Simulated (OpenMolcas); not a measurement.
**Ni³⁺ among point charges: CASSCF and CASPT2 levels and susceptibility**

Aim: the splitting of the states of Ni³⁺ in the field of 4 point charges, its lowest levels with spin-orbit coupling and its magnetic susceptibility.

Method: state-averaged CASSCF and CASPT2, spin-orbit coupling by RASSI with atomic mean-field integrals. Code: OpenMolcas 26.06.

## 1. The atom as given

| Property | Result |
| --- | --- |
| Species | Ni³⁺ (nickel, Z = 28, 25 electrons) |
| Basis | ANO-RCC-VDZP [5s4p2d1f], 34 functions |
| Scalar Hamiltonian | DKH2, point nucleus |
| Inactive shells | 1s 2s 2p 3s 3p |
| Active space | 7 electrons in 5 orbitals (3d) |
| Some configurations of this space | 3d7 |
| Orbitals | optimised for each spin and parity, averaged over all roots |

Outer shells as boxes (Hund's rule):

3d7
```
3d [↑↓][↑↓][↑ ][↑ ][↑ ]
```

The ion sits among 4 point charges of -2 e arranged as a tetrahedron (Td), 1.91 Å from the ion.

The work runs as a chain of OpenMolcas steps in one folder; each step below is one input file. Labels, J, g values, rates, χT and fits are worked out afterwards by a script from the matrices that RASSI stores.

## 2. GATEWAY and SEWARD: basis and integrals

File a.inp:

```
&GATEWAY
Coord
1

Ni 0.0 0.0 0.0
Basis=ANO-RCC-VDZP
Group=NoSym
NoMove
AngMom=0.0 0.0 0.0
AMFI
XField
4 Angstrom 0
1.102739 1.102739 1.102739 -2.000000
1.102739 -1.102739 -1.102739 -2.000000
-1.102739 1.102739 -1.102739 -2.000000
-1.102739 -1.102739 1.102739 -2.000000
&SEWARD
```

Launch:

```
$ OMP_NUM_THREADS=1 MOLCAS_MEM=1689 MOLCAS_PROJECT=a pymolcas a.inp > a.log
```

Standard output:

```text
Basis set label: NI.ANO-RCC...5S4P2D1F.

      Electronic valence basis set:
      ------------------
      Associated Effective Charge  28.000000 au
      Associated Actual Charge     28.000000 au
      Nuclear Model: Point charge

      Shell  nPrim  nBasis  Cartesian Spherical Contaminant
         s      21       5        X
         p      15       4        X
         d      10       2                 X
         f       6       1                 X
                  Relativistic Douglas-Kroll-Hess integrals:
                    - DKH order of Hamiltonian: 2
                    - DKH order of Properties : 0
                  Atomic mean-field integrals
```

## 3. Reference wave functions, quartets, 10 roots

File a.inp:

```
&RASSCF
FileOrb=start.orb
Symmetry=1
Spin=4
nActEl=7 0 0
Inactive=9
Ras2=5
CIRoot=10 10 1
SDav=10
CIMx=300
Iter=120 100
PrWF=0.3
OrbListing=Nothing
MaxOrb=0
>>> COPY $Project.JobIph JOB001
```

start.orb holds the contracted functions of the basis, ordered by shell, or the orbitals of the step before.

Standard output:

```text
Wave function specifications:
      -----------------------------

      Number of closed shell electrons          18
      Number of electrons in active shells       7
      Max number of holes in RAS1 space          0
      Max nr of electrons in RAS3 space          0
      Number of inactive orbitals                9
      Number of active orbitals                  5
      Number of secondary orbitals              20
      Spin quantum number                      1.5
      State symmetry                             1
Orbital specifications:
      -----------------------

      Symmetry species                           1
                                                 a
      Frozen orbitals                            0
      Inactive orbitals                          9
      Active orbitals                            5
      RAS1 orbitals                              0
      RAS2 orbitals                              5
      RAS3 orbitals                              0
      Secondary orbitals                        20
      Deleted orbitals                           0
      Number of basis functions                 34
      Number of CSFs                            10
      Number of root(s) required                10
      Iter CI   SX   CI       RASSCF       Energy    max ROT     max BLB   max BLB  Level Ln srch  Step   QN
          iter iter root      energy       change     param      element    value   shift minimum  type update
 Nr of preliminary CI iterations:   1
      Total energies have been shifted. Add                -1000.00 au
        1   1    6    0  -523.18147484    0.00E+00  -1.60E-01*  11  24 1  6.33E-01*  0.00   0.00    SX    NO
        2   1    7    0  -523.49171262   -3.10E-01* -7.75E-02    7  20 1  4.29E-01*  0.08   0.00    SX    NO
        3   1    7    0  -523.53770497   -4.60E-02*  6.05E-02    9  22 1 -2.22E-01*  0.00   0.00    SX    NO
        4   1    7    0  -523.55624328   -1.85E-02*  4.61E-02    8  21 1  1.77E-01*  0.00   0.00    SX    NO
        5   1    7    0  -523.56389545   -7.65E-03*  1.87E-02    8  21 1 -1.36E-01*  0.00   0.56    LS   YES
        6   1    6    0  -523.57825438   -1.44E-02* -2.12E-03   10  23 1  1.01E-02*  0.00   1.10    QN   YES
        7   1    5    0  -523.57837140   -1.17E-04*  5.62E-05    9  22 1  7.96E-04*  0.00   0.97    QN   YES
        8   1    4    0  -523.57837163   -2.24E-07* -6.66E-06    9  22 1  7.97E-05   0.00   1.10    QN   YES
        9   1    3    0  -523.57837163   -3.39E-09  -5.07E-07   10  22 1 -2.15E-06   0.00   1.03    QN   YES
      Convergence after  9 iterations
       10   1    3    0  -523.57837163   -1.11E-11  -5.07E-07   13  21 1 -3.48E-07   0.00   1.03    QN   YES
      Natural orbitals and occupation numbers for root  1
      sym 1:   1.000000   1.000000   2.000000   1.000000   2.000000
      Natural orbitals and occupation numbers for root  2
      sym 1:   1.046208   1.000000   1.046208   1.953792   1.953792
      Natural orbitals and occupation numbers for root  3
      sym 1:   1.720786   1.279214   1.720786   1.000000   1.279214
::    RASSCF root number  1 Total energy:  -1523.61549374
::    RASSCF root number  2 Total energy:  -1523.60858109
::    RASSCF root number  3 Total energy:  -1523.60858109
::    RASSCF root number  4 Total energy:  -1523.60858109
::    RASSCF root number  5 Total energy:  -1523.60312497
::    RASSCF root number  6 Total energy:  -1523.60312497
::    RASSCF root number  7 Total energy:  -1523.60312497
::    RASSCF root number  8 Total energy:  -1523.51103479
::    RASSCF root number  9 Total energy:  -1523.51103479
::    RASSCF root number 10 Total energy:  -1523.51103479
```

## 4. Reference wave functions, doublets, 40 roots

File a.inp:

```
&RASSCF
FileOrb=start.orb
Symmetry=1
Spin=2
nActEl=7 0 0
Inactive=9
Ras2=5
CIRoot=40 40 1
SDav=40
CIMx=300
Iter=120 100
PrWF=0.3
OrbListing=Nothing
MaxOrb=0
>>> COPY $Project.JobIph JOB002
```

Launch:

```
$ OMP_NUM_THREADS=1 MOLCAS_MEM=1689 MOLCAS_PROJECT=a pymolcas a.inp > a.log
```

Standard output:

```text
Wave function specifications:
      -----------------------------

      Number of closed shell electrons          18
      Number of electrons in active shells       7
      Max number of holes in RAS1 space          0
      Max nr of electrons in RAS3 space          0
      Number of inactive orbitals                9
      Number of active orbitals                  5
      Number of secondary orbitals              20
      Spin quantum number                      0.5
      State symmetry                             1
Orbital specifications:
      -----------------------

      Symmetry species                           1
                                                 a
      Frozen orbitals                            0
      Inactive orbitals                          9
      Active orbitals                            5
      RAS1 orbitals                              0
      RAS2 orbitals                              5
      RAS3 orbitals                              0
      Secondary orbitals                        20
      Deleted orbitals                           0
      Number of basis functions                 34
      Number of CSFs                            40
      Number of root(s) required                40
      Iter CI   SX   CI       RASSCF       Energy    max ROT     max BLB   max BLB  Level Ln srch  Step   QN
          iter iter root      energy       change     param      element    value   shift minimum  type update
 Nr of preliminary CI iterations:   1
      Total energies have been shifted. Add                -1000.00 au
        1   1    5    0  -523.43919123    0.00E+00   5.96E-03   11  24 1 -1.73E-02*  0.00   0.00    SX    NO
        2   1    6    0  -523.43942225   -2.31E-04* -3.52E-03    9  20 1 -1.70E-02*  0.00   0.00    SX    NO
        3   1    6    0  -523.43948020   -5.80E-05* -3.07E-03    9  20 1  1.15E-02*  0.00   0.00    SX    NO
        4   1    6    0  -523.43951592   -3.57E-05* -2.48E-03    9  20 1 -9.73E-03*  0.00   0.00    SX    NO
        5   1    6    0  -523.43954010   -2.42E-05* -1.11E-03    9  20 1  7.89E-03*  0.00   0.55    LS   YES
        6   1    4    0  -523.43958799   -4.79E-05* -8.19E-06   11  24 1 -3.90E-05   0.00   1.01    QN   YES
        7   1    3    0  -523.43958799   -1.79E-09   3.58E-07    9  20 1 -3.28E-06   0.00   1.03    QN   YES
      Convergence after  7 iterations
        8   1    3    0  -523.43958799   -5.68E-12   3.58E-07    9  20 1 -5.32E-07   0.00   1.03    QN   YES
      Natural orbitals and occupation numbers for root  1
      sym 1:   1.154458   1.216415   1.710948   1.628931   1.289247
      Natural orbitals and occupation numbers for root  2
      sym 1:   1.223665   1.285622   1.710948   1.628931   1.150833
      Natural orbitals and occupation numbers for root  3
      sym 1:   1.266115   1.268203   1.451098   1.720049   1.294535
::    RASSCF root number  1 Total energy:  -1523.51218345
::    RASSCF root number  2 Total energy:  -1523.51218345
::    RASSCF root number  3 Total energy:  -1523.51174635
::    RASSCF root number  4 Total energy:  -1523.51174635
::    RASSCF root number  5 Total energy:  -1523.51174635
::    RASSCF root number  6 Total energy:  -1523.51146441
::    RASSCF root number  7 Total energy:  -1523.50960367
::    RASSCF root number  8 Total energy:  -1523.50960367
::    RASSCF root number  9 Total energy:  -1523.50960367
::    RASSCF root number 10 Total energy:  -1523.48222341
::    RASSCF root number 11 Total energy:  -1523.48222341
::    RASSCF root number 12 Total energy:  -1523.48222341
::    RASSCF root number 13 Total energy:  -1523.48012174
::    RASSCF root number 14 Total energy:  -1523.48012174
::    RASSCF root number 15 Total energy:  -1523.48012174
::    RASSCF root number 16 Total energy:  -1523.47686416
::    RASSCF root number 17 Total energy:  -1523.47686416
::    RASSCF root number 18 Total energy:  -1523.47661996
::    RASSCF root number 19 Total energy:  -1523.47661996
::    RASSCF root number 20 Total energy:  -1523.47661996
::    RASSCF root number 21 Total energy:  -1523.47586871
::    RASSCF root number 22 Total energy:  -1523.47586871
::    RASSCF root number 23 Total energy:  -1523.47586871
::    RASSCF root number 24 Total energy:  -1523.46699134
::    RASSCF root number 25 Total energy:  -1523.46699134
::    RASSCF root number 26 Total energy:  -1523.46699134
::    RASSCF root number 27 Total energy:  -1523.46491478
::    RASSCF root number 28 Total energy:  -1523.46491478
::    RASSCF root number 29 Total energy:  -1523.38417897
::    RASSCF root number 30 Total energy:  -1523.38314804
```

(Continued in part 2 of 2.)

Time and hardware: of two timed runs behind this, the shorter took 4.5 s of wall time and the longer 10 s, on one thread of Arm Neoverse V1. The hosts were shared with other jobs, which can slow a run.
